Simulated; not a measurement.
**Ta4N5: Cl on a N site**

Aim: put Cl on a N site into a supercell of Ta4N5, relax it, and see where its spin, its levels and any extra charge sit.

Method: DFT PBE, scalar-relativistic, plane waves, PAW.

**1. The starting structure**

It takes space group I4/m (No. 87, tetragonal). Conventional cell: a = 6.873 Å, b = 6.873 Å, c = 4.275 Å, α = 90.00°, β = 90.00°, γ = 90.00°. Ta (site symmetry m) is surrounded by 6 N at 2.07 to 2.21 Å. N (site symmetry 4/m) has 4 Ta at 2.07 Å as nearest neighbours. Around N (site symmetry m) lie 5 Ta at 2.15 to 2.21 Å.

Coordinates:

```cif
data_structure
_symmetry_space_group_name_H-M 'I4/m'
_symmetry_Int_Tables_number 87
_cell_length_a 6.8725
_cell_length_b 6.8725
_cell_length_c 4.2750
_cell_angle_alpha 90.000
_cell_angle_beta 90.000
_cell_angle_gamma 90.000
_cell_volume 201.91
loop_
_atom_site_label
_atom_site_type_symbol
_atom_site_symmetry_multiplicity
_atom_site_Wyckoff_symbol
_atom_site_fract_x
_atom_site_fract_y
_atom_site_fract_z
_atom_site_occupancy
Ta1 Ta 8 h 0.60542 0.78282 0.00000 1
N1 N 2 b 0.00000 0.00000 0.50000 1
N2 N 8 h 0.30904 0.90847 0.00000 1
```

The runs take a perfect supercell of 54 atoms; the defect goes to fractional position (0.500, 0.500, 0.000).

**2. The perfect supercell**

Contents of input.yaml:

```yaml
crystal:
  lattice:
    - [3.43627, -3.43627, -6.412429]
    - [-3.436271, 3.436271, -6.412429]
    - [6.872541, 6.872541, -4.274953]
  atoms:
    - { symbol: Ta, position: [0.346591, 0.523994, 0.194123] }
    - { symbol: Ta, position: [0.346591, 0.523994, 0.694123] }
    - { symbol: Ta, position: [0.679924, 0.857327, 0.194123] }
    - { symbol: Ta, position: [0.679924, 0.857327, 0.694123] }
    - { symbol: Ta, position: [0.013258, 0.19066, 0.194123] }
    - { symbol: Ta, position: [0.013258, 0.19066, 0.694123] }
    - { symbol: Ta, position: [0.664556, 0.27631, 0.088701] }
    - { symbol: Ta, position: [0.664556, 0.27631, 0.588701] }
    - { symbol: Ta, position: [0.997889, 0.609643, 0.088701] }
    - { symbol: Ta, position: [0.997889, 0.609643, 0.588701] }
    - { symbol: Ta, position: [0.331223, 0.942976, 0.088701] }
    - { symbol: Ta, position: [0.331223, 0.942976, 0.588701] }
    - { symbol: Ta, position: [0.668777, 0.057024, 0.411299] }
    - { symbol: Ta, position: [0.668777, 0.057024, 0.911299] }
    - { symbol: Ta, position: [0.002111, 0.390357, 0.411299] }
    - { symbol: Ta, position: [0.002111, 0.390357, 0.911299] }
    - { symbol: Ta, position: [0.335444, 0.72369, 0.411299] }
    - { symbol: Ta, position: [0.335444, 0.72369, 0.911299] }
    - { symbol: Ta, position: [0.986742, 0.80934, 0.305877] }
    - { symbol: Ta, position: [0.986742, 0.80934, 0.805877] }
    - { symbol: Ta, position: [0.320076, 0.142673, 0.305877] }
    - { symbol: Ta, position: [0.320076, 0.142673, 0.805877] }
    - { symbol: Ta, position: [0.653409, 0.476006, 0.305877] }
    - { symbol: Ta, position: [0.653409, 0.476006, 0.805877] }
    - { symbol: "N", position: [0.5, 0.5, 0.0] }
    - { symbol: "N", position: [0.5, 0.5, 0.5] }
    - { symbol: "N", position: [0.833334, 0.833333, 0.0] }
    - { symbol: "N", position: [0.833334, 0.833333, 0.5] }
    - { symbol: "N", position: [0.166666, 0.166667, 0.0] }
    - { symbol: "N", position: [0.166666, 0.166667, 0.5] }
    - { symbol: "N", position: [0.164035, 0.763463, 0.108753] }
    - { symbol: "N", position: [0.164035, 0.763463, 0.608753] }
    - { symbol: "N", position: [0.497369, 0.096796, 0.108753] }
    - { symbol: "N", position: [0.497369, 0.096796, 0.608753] }
    - { symbol: "N", position: [0.830702, 0.430129, 0.108753] }
    - { symbol: "N", position: [0.830702, 0.430129, 0.608753] }
    - { symbol: "N", position: [0.508849, 0.291342, 0.299714] }
    - { symbol: "N", position: [0.508849, 0.291342, 0.799714] }
    - { symbol: "N", position: [0.842182, 0.624676, 0.299714] }
    - { symbol: "N", position: [0.842182, 0.624676, 0.799714] }
    - { symbol: "N", position: [0.175515, 0.958009, 0.299714] }
    - { symbol: "N", position: [0.175515, 0.958009, 0.799714] }
    - { symbol: "N", position: [0.824485, 0.041991, 0.200286] }
    - { symbol: "N", position: [0.824485, 0.041991, 0.700286] }
    - { symbol: "N", position: [0.157818, 0.375324, 0.200286] }
    - { symbol: "N", position: [0.157818, 0.375324, 0.700286] }
    - { symbol: "N", position: [0.491151, 0.708658, 0.200286] }
    - { symbol: "N", position: [0.491151, 0.708658, 0.700286] }
    - { symbol: "N", position: [0.169298, 0.569871, 0.391247] }
    - { symbol: "N", position: [0.169298, 0.569871, 0.891247] }
    - { symbol: "N", position: [0.502631, 0.903204, 0.391247] }
    - { symbol: "N", position: [0.502631, 0.903204, 0.891247] }
    - { symbol: "N", position: [0.835965, 0.236537, 0.391247] }
    - { symbol: "N", position: [0.835965, 0.236537, 0.891247] }
basis:
  ecutwfc: 420
  fft_grid_basis: typed
kpoints:
  mp_grid: { grid: [2, 2, 1] }
hamiltonian:
  xc: pbe
  pseudopotentials: { kind: paw }
scf:
  occupations: { method: gaussian, width: 0.05 }
output:
  forces: true
  stress: false
  eigenvalues: true
  bader: false
  write_density: true
  volumetric_format: npy
```

Command:

```console
> dft run input.yaml --threads 8 --pin off --max-ram 16384MiB --backend cpu --events-out ev --progress --plain --runs-dir out
```

The log of the run, cut to the lines that bear on the results:

```text
Warning: the atoms were moved onto the symmetric positions of the space group found under crystal.symmetry.tolerance 1.0e-5 (fractional; no operation is sought that the atoms, as they stand in a round, miss by more than twice it, and no atom is moved by as much as it), and the run uses [...]
Warning: RAYON_NUM_THREADS=8 ignored (pool sized by the plan → 8); use --threads N
[...]
Pseudopotentials: kind: paw
Pseudopotential: Ta, paw, valence charge 13, recommended cutoff 420 eV (normal), Ta.paw
Pseudopotential: N, paw, valence charge 5, recommended cutoff 420 eV (normal), N.paw
Functional definition: PBE
[...]
Crystal: 54 atoms, lattice volume = 605.741 Å³
Basis set: ecut = 420 eV, 11849 PW (Γ), exchange–correlation on 108×108×144 points (8 copies of the dense FFT grid, shifted against one another)
[...]
SCF iter   9: F=-249952.133991 eV  HF=-249952.133991 eV  |F-HF|=3.64e-9  |Δ(HF+E_count)|=   3.93e-9  Δρ=1.29e-6  dr2=7.88e-9  ethr=2.16e-11  ⟨swp⟩=16.8  Hψ=7383  notcnv=0
[...]
SCF converged after 9 iterations
Free energy (F): -249952.133991 eV
[...]
E sigma→0 (E₀):  -249952.122303 eV
Entropy (-TS):   -0.023376 eV (-0.433 meV/atom)
Fermi energy:    18.092252 eV
[...]
--- Forces (eV/Å), atoms counted from 1 ---
  atom   1  Ta    -0.30119126     0.29059778     0.04072826
  atom   2  Ta    -0.30119126     0.29059778     0.04072826
  atom   3  Ta    -0.30119126     0.29059778     0.04072826
  atom   4  Ta    -0.30119126     0.29059778     0.04072826
  atom   5  Ta    -0.30119126     0.29059778     0.04072826
  atom   6  Ta    -0.30119126     0.29059778     0.04072826
  atom   7  Ta    -0.00698419    -0.07269482     0.01197610
  atom   8  Ta    -0.00698419    -0.07269482     0.01197610
[...]
--- Band table (eV) ---
[...]
```

It took 9 s on 8 threads of Arm Neoverse V2, shared host; peak memory 3.2 GiB.

**3. Relaxing the defect cell**


Contents of input.yaml:

```yaml
crystal:
  lattice:
    - [3.43627, -3.43627, -6.412429]
    - [-3.436271, 3.436271, -6.412429]
    - [6.872541, 6.872541, -4.274953]
  atoms:
    - { symbol: Ta, position: [0.3423146391, 0.5257040896, 0.1949812223], spin: 0.5 }
    - { symbol: Ta, position: [0.346591, 0.523994, 0.694123] }
    - { symbol: Ta, position: [0.679924, 0.857327, 0.194123] }
    - { symbol: Ta, position: [0.679924, 0.857327, 0.694123] }
    - { symbol: Ta, position: [0.013258, 0.19066, 0.194123] }
    - { symbol: Ta, position: [0.013258, 0.19066, 0.694123] }
    - { symbol: Ta, position: [0.668865713, 0.2745631298, 0.0875007753], spin: 0.5 }
    - { symbol: Ta, position: [0.664556, 0.27631, 0.588701] }
    - { symbol: Ta, position: [0.997889, 0.609643, 0.088701] }
    - { symbol: Ta, position: [0.997889, 0.609643, 0.588701] }
    - { symbol: Ta, position: [0.331223, 0.942976, 0.088701] }
    - { symbol: Ta, position: [0.331223, 0.942976, 0.588701] }
    - { symbol: Ta, position: [0.668777, 0.057024, 0.411299] }
    - { symbol: Ta, position: [0.668777, 0.057024, 0.911299] }
    - { symbol: Ta, position: [0.002111, 0.390357, 0.411299] }
    - { symbol: Ta, position: [0.002111, 0.390357, 0.911299] }
    - { symbol: Ta, position: [0.335444, 0.72369, 0.411299] }
    - { symbol: Ta, position: [0.3334900434, 0.7196984061, 0.915100068], spin: 0.5 }
    - { symbol: Ta, position: [0.986742, 0.80934, 0.305877] }
    - { symbol: Ta, position: [0.986742, 0.80934, 0.805877] }
    - { symbol: Ta, position: [0.320076, 0.142673, 0.305877] }
    - { symbol: Ta, position: [0.320076, 0.142673, 0.805877] }
    - { symbol: Ta, position: [0.653409, 0.476006, 0.305877] }
    - { symbol: Ta, position: [0.6577979168, 0.4766407604, 0.8064776573], spin: 0.5 }
    - { symbol: Cl, position: [0.5052160586, 0.4993497058, -0.0021122201], spin: 0.5 }
    - { symbol: "N", position: [0.5, 0.5, 0.5] }
    - { symbol: "N", position: [0.833334, 0.833333, 0.0] }
    - { symbol: "N", position: [0.833334, 0.833333, 0.5] }
    - { symbol: "N", position: [0.166666, 0.166667, 0.0] }
    - { symbol: "N", position: [0.166666, 0.166667, 0.5] }
    - { symbol: "N", position: [0.1662711865, 0.7629517588, 0.1104198283] }
    - { symbol: "N", position: [0.164035, 0.763463, 0.608753] }
    - { symbol: "N", position: [0.5035342774, 0.0930521334, 0.1089025386] }
    - { symbol: "N", position: [0.497369, 0.096796, 0.608753] }
    - { symbol: "N", position: [0.8237538024, 0.4348540563, 0.1132821834] }
    - { symbol: "N", position: [0.830702, 0.430129, 0.608753] }
    - { symbol: "N", position: [0.5136838937, 0.2961109617, 0.2955878424] }
    - { symbol: "N", position: [0.5048934558, 0.2902238065, 0.8020973801] }
    - { symbol: "N", position: [0.842182, 0.624676, 0.299714] }
    - { symbol: "N", position: [0.8412444506, 0.6172421845, 0.8058174047] }
    - { symbol: "N", position: [0.175515, 0.958009, 0.299714] }
    - { symbol: "N", position: [0.175515, 0.958009, 0.799714] }
    - { symbol: "N", position: [0.824485, 0.041991, 0.200286] }
    - { symbol: "N", position: [0.824485, 0.041991, 0.700286] }
    - { symbol: "N", position: [0.154964476, 0.3756465296, 0.2035411992] }
    - { symbol: "N", position: [0.157818, 0.375324, 0.700286] }
    - { symbol: "N", position: [0.4912620131, 0.7060648995, 0.2021536598] }
    - { symbol: "N", position: [0.4845741428, 0.7099807729, 0.7015236579] }
    - { symbol: "N", position: [0.169298, 0.569871, 0.391247] }
    - { symbol: "N", position: [0.1738754359, 0.5677493124, 0.8929530189] }
    - { symbol: "N", position: [0.502631, 0.903204, 0.391247] }
    - { symbol: "N", position: [0.4999806583, 0.9026577246, 0.8982400768] }
    - { symbol: "N", position: [0.835965, 0.236537, 0.391247] }
    - { symbol: "N", position: [0.8360883815, 0.2353095924, 0.891151454] }
magnetization:
  spin_polarized: true
basis:
  ecutwfc: 420
  fft_grid_basis: typed
kpoints:
  mp_grid: { grid: [2, 2, 1] }
hamiltonian:
  xc: pbe
  pseudopotentials: { kind: paw }
scf:
  occupations: { method: gaussian, width: 0.05 }
output:
  forces: true
  stress: false
  eigenvalues: false
  bader: false
  write_density: false
  volumetric_format: npy
  populations: true
relax:
  adjacent_minimum: "off"
  max_steps: 30
  f_tol: 0.05
```

Command:

```console
> dft run input.yaml --threads 8 --pin off --max-ram 16384MiB --backend cpu --events-out ev --progress --plain --runs-dir out
```

The log of the run:

```text
settings of this run that can trade accuracy for cost: output.eigenvalues: false. Do not mix this run's numbers with those of runs without the same settings; the input reference describes each key
Warning: RAYON_NUM_THREADS=8 ignored (pool sized by the plan → 8); use --threads N
Engine: dft, aarch64-unknown-linux-gnu
[... 2 set-up lines as earlier in the session ...]
Pseudopotential: Cl, paw, valence charge 7, recommended cutoff 420 eV (normal), Cl.paw
[... 2 set-up lines as earlier in the session ...]
  parameter kappa = 0.804
  parameter beta = 0.06672455060314922
  exchange = pbe_x(kappa = kappa, mu = beta*pi^2/3)
  correlation = pbe_c(beta = beta)
Crystal: 54 atoms, lattice volume = 605.741 Å³
Basis set: ecut = 420 eV, 11849 PW (Γ), exchange–correlation on 108×108×144 points (8 copies of the dense FFT grid, shifted against one another)
Bands: 288, of which v1, the nominal top of the filled ones, is band 232 counted from 1 (231 counted from 0)
Symmetry: 1 space group operations
Space group: P1 (ITA 1), of the structure as read, at distance tolerance 8.5e-5 Å
Magnetic group: BNS 1.1 (UNI 1), of the structure as read, at distance tolerance 8.5e-5 Å
k-points: 4
Non-local potential: Ta, projectors of the file, l = 0: 3, l = 1: 2, l = 2: 2, l = 3: 1
Non-local potential: Cl, projectors of the file, l = 0: 2, l = 1: 2, l = 2: 2
Non-local potential: N, projectors of the file, l = 0: 2, l = 1: 2, l = 2: 1
PAW form: soft (Blöchl's): semilocal exchange-correlation on the pseudo side does not see the compensation charge
PAW one-centre angular grid: Ta, 590 points (default); XC on 64 Gauss nodes
PAW one-centre angular grid: Cl, 110 points (default); XC on 64 Gauss nodes
PAW one-centre angular grid: N, 110 points (default); XC on 64 Gauss nodes
Initial density: superposition of atomic densities (chi_scale 0.1, normalization cell, long waves kept (reshape's long-wave potential 0.09 eV rms))
Starting moments: Σ|m| = 2.5 μB on 5 of 54 sites
Initial wavefunctions: pseudopotential atomic-orbital guess
Functional: x = pbe(κ = 0.804, μ = 0.2195149727645171), c = pbe(β = 0.06672455060314922)
SCF iter   1: F=—  HF=-250650.895890 eV  |F-HF|=—  |Δ(HF+E_count)|=         —  Δρ=4.00e-2 (↑4.00e-2 ↓3.79e-2)  dr2=5.62e1  dr2_m=1.53e-1  M=0.475 μB ∫|m|=0.886 μB  β_m=0.30  ethr=3.10e-3  ⟨swp⟩=6.0  Hψ=8627  notcnv=0  defer=133
Mixer restart at iter 1: flushing history
preconditioner: auto → Resta (q_TF=auto, 2.610 Å⁻¹)  ε∞=7.0  [insulator: Δε(μ)=0.065 eV  Ē_g=10.154 eV  σ=0.050 eV  W_gap=0.64  n_scr=190 (ndim 8)  ℏωp=24.9 eV  f_vac=0.000  D(μ)=8.66/eV (n_scr^D=38)  ε∞_Penn≈7.0]
spin=Collinear: Resta preconditioning applied to the charge; magnetization (m = ρ↑ − ρ↓) channel mixes plain (no charge-response kernel on spin).
SCF iter   2: F=—  HF=-250641.346885 eV  |F-HF|=—  |Δ(HF+E_count)|=    9.55e0  Δρ=2.30e-2 (↑2.30e-2 ↓2.16e-2)  dr2=1.67e1  dr2_m=7.54e-2  M=0.486 μB ∫|m|=0.815 μB  β_m=0.46  ethr=3.10e-3  ⟨swp⟩=2.8  Hψ=3807  notcnv=0  defer=402
preconditioner: auto → Kerker (q_TF=auto, 2.610 Å⁻¹)  [metal: Δε(μ)=0.008 eV  Ē_g=9.873 eV  σ=0.050 eV  W_gap=0.09  n_scr=190 (ndim 8)  ℏωp=24.9 eV  f_vac=0.001  D(μ)=11.69/eV (n_scr^D=68)]
spin=Collinear: Kerker preconditioning applied to the charge; magnetization (m = ρ↑ − ρ↓) channel mixes plain (no charge-response kernel on spin).
SCF iter   3: F=—  HF=-250639.089297 eV  |F-HF|=—  |Δ(HF+E_count)|=    2.26e0  Δρ=1.06e-2 (↑1.03e-2 ↓1.06e-2)  dr2=2.70e0  dr2_m=1.45e-2  M=0.408 μB ∫|m|=0.631 μB  β_m=0.70  ethr=3.10e-3  ⟨swp⟩=3.0  Hψ=3603  notcnv=0  defer=402
SCF iter   4: F=—  HF=-250639.557478 eV  |F-HF|=—  |Δ(HF+E_count)|=   4.68e-1  Δρ=3.61e-3 (↑3.16e-3 ↓3.61e-3)  dr2=8.15e-1  dr2_m=1.60e-3  M=0.251 μB ∫|m|=0.386 μB  β_m=0.85  ethr=5.82e-4  ⟨swp⟩=3.2  Hψ=3691  notcnv=0  defer=394
[... 130 lines left out ...]
    - { symbol: N, position: [0.829597438473628, 0.8316986180326683, 0.0029798432169202] }
    - { symbol: N, position: [0.8290894286356683, 0.8349396063648575, 0.5029309962743328] }
    - { symbol: N, position: [0.16998355823431194, 0.16741779131657902, -0.002022172795568858] }
    - { symbol: N, position: [0.17063489546906593, 0.16423285479753322, 0.4980028975517855] }
    - { symbol: N, position: [0.17251795862467806, 0.7515501238720432, 0.11188769097128809] }
    - { symbol: N, position: [0.15917111912968906, 0.7685134465385643, 0.6099685734067913] }
    - { symbol: N, position: [0.5003336855582923, 0.09399064208487401, 0.11000192453891117] }
    - { symbol: N, position: [0.4906164255897035, 0.09856714728317822, 0.6070359468422808] }
    - { symbol: N, position: [0.8301057227921427, 0.42808684226421745, 0.10974340419114992] }
    - { symbol: N, position: [0.8334718417033057, 0.43619192222563113, 0.5919865545133652] }
    - { symbol: N, position: [0.513899132521586, 0.29247940200668837, 0.29062756495743] }
    - { symbol: N, position: [0.5110363037317167, 0.2956535566651425, 0.7998547932217321] }
    - { symbol: N, position: [0.8472710485081572, 0.6224196206938939, 0.300773003003199] }
    - { symbol: N, position: [0.8354138451616357, 0.6236466825211774, 0.7992299930626421] }
    - { symbol: N, position: [0.1749426452442402, 0.9556115293388427, 0.3011161114972846] }
    - { symbol: N, position: [0.16001443671403326, 0.977695132304816, 0.7952514918335019] }
    - { symbol: N, position: [0.8398758022387465, 0.02183927847114281, 0.2059893144209661] }
    - { symbol: N, position: [0.8250885189058319, 0.04360412449115214, 0.7001531913415392] }
    - { symbol: N, position: [0.1655227461670237, 0.3757400753850138, 0.2006575315033268] }
    - { symbol: N, position: [0.1527051274161163, 0.37697021388731194, 0.7000458718661322] }
    - { symbol: N, position: [0.48817352720694035, 0.7041620391371384, 0.20215609157572062] }
    - { symbol: N, position: [0.48599169888899785, 0.7069674088988276, 0.7103700818065861] }
    - { symbol: N, position: [0.16671472054683834, 0.563032822403139, 0.4089900157456783] }
    - { symbol: N, position: [0.1704828437341056, 0.570417003173314, 0.8918878909662085] }
    - { symbol: N, position: [0.5093058359439595, 0.9008405849316629, 0.3939236238809956] }
    - { symbol: N, position: [0.4992687376969589, 0.9063467358282803, 0.8905604365832949] }
    - { symbol: N, position: [0.8401538212400046, 0.23106708020290856, 0.3912893557342021] }
    - { symbol: N, position: [0.8271243324426576, 0.247886599232912, 0.8891493414278777] }
--- Löwdin populations: 54 sites ---
  site symbol       q [e]    m [muB]
     0     Ta     12.0487    -0.0000
     1     Ta     12.0601    -0.0000
     2     Ta     12.0618    -0.0000
     3     Ta     12.0366     0.0000
     4     Ta     12.0818    -0.0000
     5     Ta     12.0106     0.0000
     6     Ta     12.0860     0.0000
     7     Ta     12.0897     0.0000
     8     Ta     12.0569    -0.0000
     9     Ta     12.0389     0.0000
    10     Ta     12.0372    -0.0000
    11     Ta     12.0528     0.0000
    12     Ta     12.0499     0.0000
    13     Ta     12.0345     0.0000
    14     Ta     12.0421    -0.0000
    15     Ta     12.0576    -0.0000
    16     Ta     12.0876     0.0000
    17     Ta     12.0868     0.0000
    18     Ta     12.0141    -0.0000
    19     Ta     12.0806    -0.0000
    20     Ta     12.0372    -0.0000
    21     Ta     12.0621     0.0000
    22     Ta     12.0562     0.0000
    23     Ta     12.0467     0.0000
    24     Cl      7.0923     0.0000
    25      N      5.6576    -0.0000
    26      N      5.6491     0.0000
    27      N      5.6568     0.0000
    28      N      5.6483     0.0000
    29      N      5.6568    -0.0000
    30      N      5.7807     0.0000
    31      N      5.7263    -0.0000
    32      N      5.7294    -0.0000
    33      N      5.7169    -0.0000
    34      N      5.7160    -0.0000
    35      N      5.6592    -0.0000
    36      N      5.7590    -0.0000
    37      N      5.7184    -0.0000
    38      N      5.7521     0.0000
    39      N      5.7451    -0.0000
    40      N      5.7379     0.0000
    41      N      5.6731    -0.0000
    42      N      5.6728    -0.0000
    43      N      5.7395     0.0000
    44      N      5.7410     0.0000
    45      N      5.7528     0.0000
    46      N      5.7225     0.0000
    47      N      5.7582    -0.0000
    48      N      5.6582     0.0000
    49      N      5.7127     0.0000
    50      N      5.7180    -0.0000
    51      N      5.7315    -0.0000
    52      N      5.7275    -0.0000
    53      N      5.7818    -0.0000
  spilling = 0.004078 (of n_electrons = 464.000000)
settings of this run that can trade accuracy for cost: output.eigenvalues: false. Do not mix this run's numbers with those of runs without the same settings; the input reference describes each key
```

It took 4.5 min on 8 threads of Arm Neoverse V2, shared host; peak memory 5.2 GiB.

| step | energy from step 1 (eV) | largest force component (eV/Å) |
| --- | --- | --- |
| 1 | 0.000 | 7.955 |
| 2 | -3.551 | 2.161 |
| 3 | -2.921 | 2.521 |
| 4 | -4.295 | 0.610 |
| 5 | -4.409 | 0.643 |
| 6 | -4.550 | 0.517 |
| 7 | -4.542 | 1.512 |
| 8 | -4.752 | 0.455 |
| 9 | -4.868 | 1.105 |
| 10 | -4.640 | 0.741 |
| 11 | -4.987 | 0.202 |
| 12 | -4.942 | 0.555 |
| 13 | -5.000 | 0.055 |
| 14 | -5.001 | 0.020 |

(Part 1 of 4 ends here.)
